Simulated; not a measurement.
# Sb: single points about a listed cell

Aim: see how energy, forces, stress and gap of Sb answer to moves of single atoms, swapped elements, distortions that keep the symmetry. Nothing is relaxed unless a step says so.

Method: DFT PBE, scalar-relativistic, plane waves, PAW.

## Step 1: The system as given

Symmetry: P2_1/m, No. 11, monoclinic system. The conventional cell has a = 3.122 Å, b = 4.348 Å, c = 4.406 Å, α = 90.00°, β = 90.51°, γ = 90.00°. Sb (site symmetry m) is surrounded by 6 Sb at 3.04 to 3.15 Å.

Cell or atoms stand a little off a more symmetric structure (Pm-3m at a tolerance of 0.3 Å), so results at this geometry aren't those of that ideal crystal.

Structure file:

```xyz
2
Lattice="3.1224 0.0000 0.0000 0.0000 4.3475 0.0000 -0.0389 0.0000 4.4059" Properties=species:S:1:pos:R:3 pbc="T T T"
Sb    3.0573    3.2606    3.3433
Sb    0.0262    1.0869    1.0625
```

The structure comes from the Materials Project (structure only).

## Step 2: A single atom displaced

The change: atom 2 (Sb) moved by 0.38 Å.

input.yaml reads:

```yaml
crystal:
  lattice:
    - [3.122402, 0.0, 0.0]
    - [0.0, 4.347518, 0.0]
    - [-0.038915, 0.0, 4.405852]
  atoms:
    - { symbol: Sb, position: [0.988611, 0.75, 0.758834] }
    - { symbol: Sb, position: [-0.104051164, 0.272918824, 0.2468039561] }
basis:
  ecutwfc: 420
kpoints:
  mp_grid: { grid: [14, 10, 10] }
hamiltonian:
  xc: pbe
scf:
  occupations: { method: gaussian, width: 0.1 }
output:
  forces: true
  stress: true
  eigenvalues: true
  populations: true
```

The run is started by

```console
$ dft run input.yaml --threads 1 --pin off --max-ram 1331MiB --backend cpu --events-out ev --progress --plain --runs-dir out
```

Log (excerpt; [...] marks lines left out):

```text
Warning: RAYON_NUM_THREADS=1 ignored (pool sized by the plan → 1); use --threads N
[...]
Pseudopotentials: kind: paw
Pseudopotential: Sb, paw, valence charge 15, recommended cutoff 420 eV (normal), Sb.paw
Functional definition: PBE
[...]
Crystal: 2 atoms, lattice volume = 59.808 Å³
Basis set: ecut = 420 eV, 1169 PW (Γ), exchange–correlation on 48×60×60 points (8 copies of the dense FFT grid, shifted against one another)
Bands: 19, of which v1, the nominal top of the filled ones, is band 15 counted from 1 (14 counted from 0)
Symmetry: 2 space group operations
Space group: P-1 (ITA 2), of the structure as read, at distance tolerance 3.9e-5 Å
k-points: 704 of 1400
[...]
SCF iter   1: F=—  HF=-12968.858529 eV  |F-HF|=—  |Δ(HF+E_count)|=         —  Δρ=1.02e-3  dr2=4.44e-4  ethr=1.77e-3  ⟨swp⟩=5.9  Hψ=67013  notcnv=0
[...]
SCF iter   7: F=-12968.857459 eV  HF=-12968.857459 eV  |F-HF|=4.70e-8  |Δ(HF+E_count)|=   3.78e-7  Δρ=9.76e-6  dr2=4.14e-8  ethr=3.33e-10  ⟨swp⟩=4.6  Hψ=59089  notcnv=0
[...]
SCF converged after 7 iterations
Free energy (F): -12968.857459 eV
[...]
E sigma→0 (E₀):  -12968.854844 eV
Entropy (-TS):   -0.005231 eV (-2.616 meV/atom)
Fermi energy:    9.930260 eV
[...]
--- Forces (eV/Å), atoms counted from 1 ---
  atom   1  Sb    -0.13156020     0.16112718    -0.08572572
  atom   2  Sb     0.13156020    -0.16112718     0.08572572
[...]
--- Stress (GPa, compression-positive) ---
        0.202003      -0.068669       0.111975
       -0.068669       0.711732      -0.350183
        0.111975      -0.350183       0.255396
  P = ⅓ Tr σ = 0.3897 GPa (3.897 kbar)
--- Band table (eV; the first three rows and the last of 704) ---
  k-point 0: bands = ["-19.2550", "-19.2439", "-19.1807", "-19.1677", "-19.1195", "-19.1157", "-19.0843", "-19.0825", "-19.0807", "-19.0110", "-2.4327", "2.6241", "6.3702", "6.5528", "12.0017", "13.1680", "13.3242", "13.4129", "15.8453"]
[...]
--- Löwdin populations: 2 sites ---
  site symbol       q [e]
     0     Sb     14.9640
     1     Sb     14.9640
  spilling = 0.002398 (of n_electrons = 30.000000)
```

Run time: 97 s. Hardware: 1 thread of an x86-64 CPU, shared host; peak memory 0.81 GiB.

By site:

```csv
atom,Löwdin electrons
Sb1,14.96
Sb2,14.96
```

Sizes of the forces (eV/Å): Sb1 0.22, Sb2 0.22.

## Step 3: A change within the space group

Against the listed cell: strain xx, yy, zz, yz, xz, xy = -6.2, +0.0, -0.5, +0.0, -0.1, +0.0 %; atoms moved by 0.25 Å root mean square, at most 0.25 Å.

input.yaml reads:

```yaml
crystal:
  lattice:
    - [2.9274704431, 0.0, -0.0043713628]
    - [0.0, 4.3473440993, 0.0]
    - [-0.0426537293, 0.0, 4.3847143329]
  atoms:
    - { symbol: Sb, position: [1.0637057828, 0.75, 0.7396154846] }
    - { symbol: Sb, position: [-0.0637057828, 0.25, 0.2603845154] }
basis:
  ecutwfc: 420
kpoints:
  mp_grid: { grid: [14, 10, 10] }
hamiltonian:
  xc: pbe
scf:
  occupations: { method: gaussian, width: 0.1 }
output:
  forces: true
  stress: true
  eigenvalues: true
```

The run is started by

```console
$ dft run input.yaml --threads 1 --pin off --max-ram 1331MiB --backend cpu --events-out ev --progress --plain --runs-dir out
```

Log (excerpt; [...] marks lines left out):

```text
Warning: RAYON_NUM_THREADS=1 ignored (pool sized by the plan → 1); use --threads N
[...]
[... 3 set-up lines as earlier in the session ...]
[...]
Crystal: 2 atoms, lattice volume = 55.802 Å³
Basis set: ecut = 420 eV, 1089 PW (Γ), exchange–correlation on 40×60×60 points (8 copies of the dense FFT grid, shifted against one another)
Bands: 19, of which v1, the nominal top of the filled ones, is band 15 counted from 1 (14 counted from 0)
Symmetry: 4 space group operations
Space group: P21/m (ITA 11), of the structure as read, at distance tolerance 3.8e-5 Å
k-points: 432 of 1400
[...]
SCF iter   1: F=—  HF=-12968.704610 eV  |F-HF|=—  |Δ(HF+E_count)|=         —  Δρ=1.20e-3  dr2=5.22e-4  ethr=1.77e-3  ⟨swp⟩=5.8  Hψ=40887  notcnv=0
[...]
SCF iter   6: F=-12968.703508 eV  HF=-12968.703508 eV  |F-HF|=1.96e-8  |Δ(HF+E_count)|=   3.05e-7  Δρ=9.81e-6  dr2=6.57e-8  ethr=3.33e-10  ⟨swp⟩=4.6  Hψ=36239  notcnv=0
[...]
SCF converged after 6 iterations
Free energy (F): -12968.703508 eV
[...]
E sigma→0 (E₀):  -12968.701034 eV
Entropy (-TS):   -0.004948 eV (-2.474 meV/atom)
Fermi energy:    11.036301 eV
[...]
--- Forces (eV/Å), atoms counted from 1 ---
  atom   1  Sb    -0.27926791    -0.00000000     0.20365187
  atom   2  Sb     0.27926791     0.00000000    -0.20365187
[...]
--- Stress (GPa, compression-positive) ---
       12.652971       0.000000      -0.002322
        0.000000       1.834005      -0.000000
       -0.002323      -0.000000       1.570446
  P = ⅓ Tr σ = 5.3525 GPa (53.525 kbar)
--- Band table (eV; the first three rows and the last of 432) ---
  k-point 0: bands = ["-18.3056", "-18.2382", "-18.2282", "-18.1561", "-18.0784", "-18.0784", "-18.0565", "-18.0503", "-18.0500", "-17.9866", "-1.9007", "3.1061", "7.0806", "7.1474", "12.7731", "13.9140", "14.0616", "15.8648", "17.7788"]
[...]
```

Wall time 38 s (1 thread of an x86-64 CPU, shared host); peak memory 0.62 GiB.

## Step 4: One atom moved

What differs from the listed cell: atom 2 (Sb) moved by 0.15 Å.

input.yaml reads:

```yaml
crystal:
  lattice:
    - [3.122402, 0.0, 0.0]
    - [0.0, 4.347518, 0.0]
    - [-0.038915, 0.0, 4.405852]
  atoms:
    - { symbol: Sb, position: [0.988611, 0.75, 0.758834] }
    - { symbol: Sb, position: [0.011389, 0.2845024448, 0.241166] }
basis:
  ecutwfc: 420
kpoints:
  mp_grid: { grid: [14, 10, 10] }
hamiltonian:
  xc: pbe
scf:
  occupations: { method: gaussian, width: 0.1 }
output:
  forces: true
  stress: true
  eigenvalues: true
  populations: true
```

The run is started by

```console
$ dft run input.yaml --threads 1 --pin off --max-ram 1331MiB --backend cpu --events-out ev --progress --plain --runs-dir out
```

Log (excerpt; [...] marks lines left out):

```text
Warning: RAYON_NUM_THREADS=1 ignored (pool sized by the plan → 1); use --threads N
[...]
[... 3 set-up lines as earlier in the session ...]
[...]
Crystal: 2 atoms, lattice volume = 59.808 Å³
Basis set: ecut = 420 eV, 1169 PW (Γ), exchange–correlation on 48×60×60 points (8 copies of the dense FFT grid, shifted against one another)
Bands: 19, of which v1, the nominal top of the filled ones, is band 15 counted from 1 (14 counted from 0)
[... 2 set-up lines as earlier in the session ...]
k-points: 704 of 1400
[...]
SCF iter   1: F=—  HF=-12968.862136 eV  |F-HF|=—  |Δ(HF+E_count)|=         —  Δρ=1.03e-3  dr2=4.92e-4  ethr=1.77e-3  ⟨swp⟩=6.0  Hψ=67186  notcnv=0
[...]
SCF iter   6: F=-12968.861054 eV  HF=-12968.861054 eV  |F-HF|=1.46e-8  |Δ(HF+E_count)|=   2.33e-7  Δρ=6.13e-6  dr2=1.71e-8  ethr=3.33e-10  ⟨swp⟩=6.8  Hψ=67413  notcnv=0
[...]
SCF converged after 6 iterations
Free energy (F): -12968.861054 eV
[...]
E sigma→0 (E₀):  -12968.857915 eV
Entropy (-TS):   -0.006279 eV (-3.140 meV/atom)
Fermi energy:    9.926437 eV
[...]
--- Forces (eV/Å), atoms counted from 1 ---
  atom   1  Sb     0.02705161     0.25376577    -0.14137028
  atom   2  Sb    -0.02705161    -0.25376577     0.14137028
[...]
--- Stress (GPa, compression-positive) ---
        0.300642       0.026395       0.047522
        0.026396       1.563909      -0.799765
        0.047521      -0.799765       1.146656
  P = ⅓ Tr σ = 1.0037 GPa (10.037 kbar)
--- Band table (eV; the first three rows and the last of 704) ---
  k-point 0: bands = ["-19.2664", "-19.2458", "-19.1824", "-19.1559", "-19.1216", "-19.1155", "-19.0771", "-19.0744", "-19.0715", "-18.9987", "-2.4732", "2.6555", "6.3235", "6.5460", "11.8370", "13.0130", "13.3689", "13.5775", "16.7430"]
[...]
--- Löwdin populations: 2 sites ---
  site symbol       q [e]
     0     Sb     14.9644
     1     Sb     14.9644
  spilling = 0.002376 (of n_electrons = 30.000000)
```

Run time: 81 s. Hardware: 1 thread of an x86-64 CPU, shared host; peak memory 0.81 GiB.

Per atom:

```csv
atom,Löwdin electrons
Sb1,14.96
Sb2,14.96
```

## Step 5: One element swapped, cell strained: Sb → P, first probe

What differs from the listed cell: P takes all sites of Sb, and lengths are scaled by 0.862 as a first guess of the size; strain xx, yy, zz, yz, xz, xy = +0.8, -2.0, -9.6, +0.0, -6.0, +0.0 %; atoms moved by 0.15 Å root mean square, at most 0.15 Å.

input.yaml reads:

```yaml
crystal:
  lattice:
    - [2.7118007907, 0.0, -0.1614663711]
    - [0.0, 3.6735563765, 0.0]
    - [-0.2616340438, 0.0, 3.4363807985]
  atoms:
    - { symbol: P, position: [1.030417313, 0.75, 0.7758688405] }
    - { symbol: P, position: [-0.030417313, 0.25, 0.2241311595] }
basis:
  ecutwfc: 420
kpoints:
  mp_grid: { grid: [6, 6, 6] }
hamiltonian:
  xc: pbe
scf:
  occupations: { method: gaussian, width: 0.1 }
output:
  forces: true
  stress: true
  eigenvalues: true
```

The run is started by

```console
$ dft run input.yaml --threads 1 --pin off --max-ram 1331MiB --backend cpu --events-out ev --progress --plain --runs-dir out
```

Log (excerpt; [...] marks lines left out):

```text
Warning: RAYON_NUM_THREADS=1 ignored (pool sized by the plan → 1); use --threads N
[...]
[... 1 set-up line as earlier in the session ...]
Pseudopotential: P, paw, valence charge 5, recommended cutoff 420 eV (normal), P.paw
[... 1 set-up line as earlier in the session ...]
[...]
Crystal: 2 atoms, lattice volume = 34.078 Å³
Basis set: ecut = 420 eV, 657 PW (Γ), exchange–correlation on 40×50×48 points (8 copies of the dense FFT grid, shifted against one another)
Bands: 9, of which v1, the nominal top of the filled ones, is band 5 counted from 1 (4 counted from 0)
[... 1 set-up line as earlier in the session ...]
Space group: P21/m (ITA 11), of the structure as read, at distance tolerance 3.2e-5 Å
k-points: 80 of 216
[...]
SCF iter   1: F=—  HF=-1510.772600 eV  |F-HF|=—  |Δ(HF+E_count)|=         —  Δρ=1.54e-3  dr2=5.85e-4  ethr=1.77e-3  ⟨swp⟩=6.7  Hψ=6255  notcnv=0
[...]
SCF iter   6: F=-1510.772347 eV  HF=-1510.772347 eV  |F-HF|=1.64e-8  |Δ(HF+E_count)|=   3.45e-8  Δρ=7.85e-6  dr2=2.65e-8  ethr=1.00e-9  ⟨swp⟩=7.5  Hψ=4207  notcnv=0
[...]
SCF converged after 6 iterations
Free energy (F): -1510.772347 eV
[...]
E sigma→0 (E₀):  -1510.770443 eV
Entropy (-TS):   -0.003809 eV (-1.904 meV/atom)
Fermi energy:    8.758520 eV
[...]
--- Forces (eV/Å), atoms counted from 1 ---
  atom   1  P     -0.45229313     0.00000000     0.04082863
  atom   2  P      0.45229313    -0.00000000    -0.04082863
[...]
--- Stress (GPa, compression-positive) ---
       -9.939634       0.000000       6.252576
        0.000000     -14.757043       0.000000
        6.252575       0.000000      -5.220481
  P = ⅓ Tr σ = -9.9724 GPa (-99.724 kbar)
--- Band table (eV; the first three rows and the last of 80) ---
  k-point 0: bands = ["-6.3595", "1.9825", "3.7382", "5.1302", "10.3739", "11.3618", "14.1310", "14.1503", "14.4089"]
[...]
```

Wall time 3.5 s (1 thread of an x86-64 CPU, shared host); peak memory 0.32 GiB.

## Step 6: One element swapped, cell strained: Sb → P

Edit input.yaml of step 5 so:

```diff
@@ -11,3 +11,3 @@
 kpoints:
-  mp_grid: { grid: [6, 6, 6] }
+  mp_grid: { grid: [16, 12, 12] }
 hamiltonian:
```

The run is started by

```console
$ dft run input.yaml --threads 1 --pin off --max-ram 1331MiB --backend cpu --events-out ev --progress --plain --runs-dir out
```

Log (excerpt; [...] marks lines left out):

```text
Warning: RAYON_NUM_THREADS=1 ignored (pool sized by the plan → 1); use --threads N
[...]
[... 3 set-up lines as earlier in the session ...]
[...]
Crystal: 2 atoms, lattice volume = 34.078 Å³
Basis set: ecut = 420 eV, 657 PW (Γ), exchange–correlation on 40×50×48 points (8 copies of the dense FFT grid, shifted against one another)
Bands: 9, of which v1, the nominal top of the filled ones, is band 5 counted from 1 (4 counted from 0)
[... 2 set-up lines as earlier in the session ...]
k-points: 686 of 2304
[...]
SCF iter   1: F=—  HF=-1510.789713 eV  |F-HF|=—  |Δ(HF+E_count)|=         —  Δρ=1.36e-3  dr2=4.61e-4  ethr=1.77e-3  ⟨swp⟩=6.8  Hψ=53902  notcnv=0
[...]
SCF iter   7: F=-1510.789511 eV  HF=-1510.789511 eV  |F-HF|=7.55e-9  |Δ(HF+E_count)|=   4.97e-8  Δρ=5.25e-6  dr2=1.12e-8  ethr=1.00e-9  ⟨swp⟩=3.0  Hψ=23502  notcnv=0
[...]
SCF converged after 7 iterations
Free energy (F): -1510.789511 eV
[...]
E sigma→0 (E₀):  -1510.787320 eV
Entropy (-TS):   -0.004382 eV (-2.191 meV/atom)
Fermi energy:    8.682778 eV
[...]
--- Forces (eV/Å), atoms counted from 1 ---
  atom   1  P     -0.39363416     0.00000000     0.11347578
  atom   2  P      0.39363416    -0.00000000    -0.11347578
[...]
--- Stress (GPa, compression-positive) ---
      -14.255889       0.000000       5.319974
        0.000000     -10.816358       0.000000
        5.319974       0.000000      -3.419232
  P = ⅓ Tr σ = -9.4972 GPa (-94.972 kbar)
--- Band table (eV; the first three rows and the last of 686) ---
  k-point 0: bands = ["-6.3566", "1.9845", "3.7427", "5.1300", "10.3773", "11.3652", "14.1349", "14.1486", "14.4151"]
[...]
```

It took 28 s on 1 thread of an x86-64 CPU, shared host; peak memory 0.5 GiB.

## Step 7: Summary of results

| step | case | energy (meV/atom) | pressure (GPa) | largest force (eV/Å) | gap on the mesh (eV) |
| --- | --- | --- | --- | --- | --- |
| 2 | a single atom displaced | +0.0 | 0.4 | 0.22 | 0.00 |
| 3 | a change within the space group | +76.9 | 5.4 | 0.35 | 0.00 |
| 4 | one atom moved | -1.5 | 1.0 | 0.29 | 0.00 |
| 6 | one element swapped, cell strained: Sb → P | n/a | -9.5 | 0.41 | 0.00 |

Energies are counted from step 2, with the smearing taken to zero. Other atoms or functionals have another zero of energy (n/a). A gap of 0.00 means none on the mesh at this level.

In words: Among the distorted cells of the listed formula and level the largest force, 0.35 eV/Å, comes in step 3, shared by 2 atoms. The distorted cells of the listed formula and level show no gap on the mesh. The runs treat Sb without spin-orbit coupling.
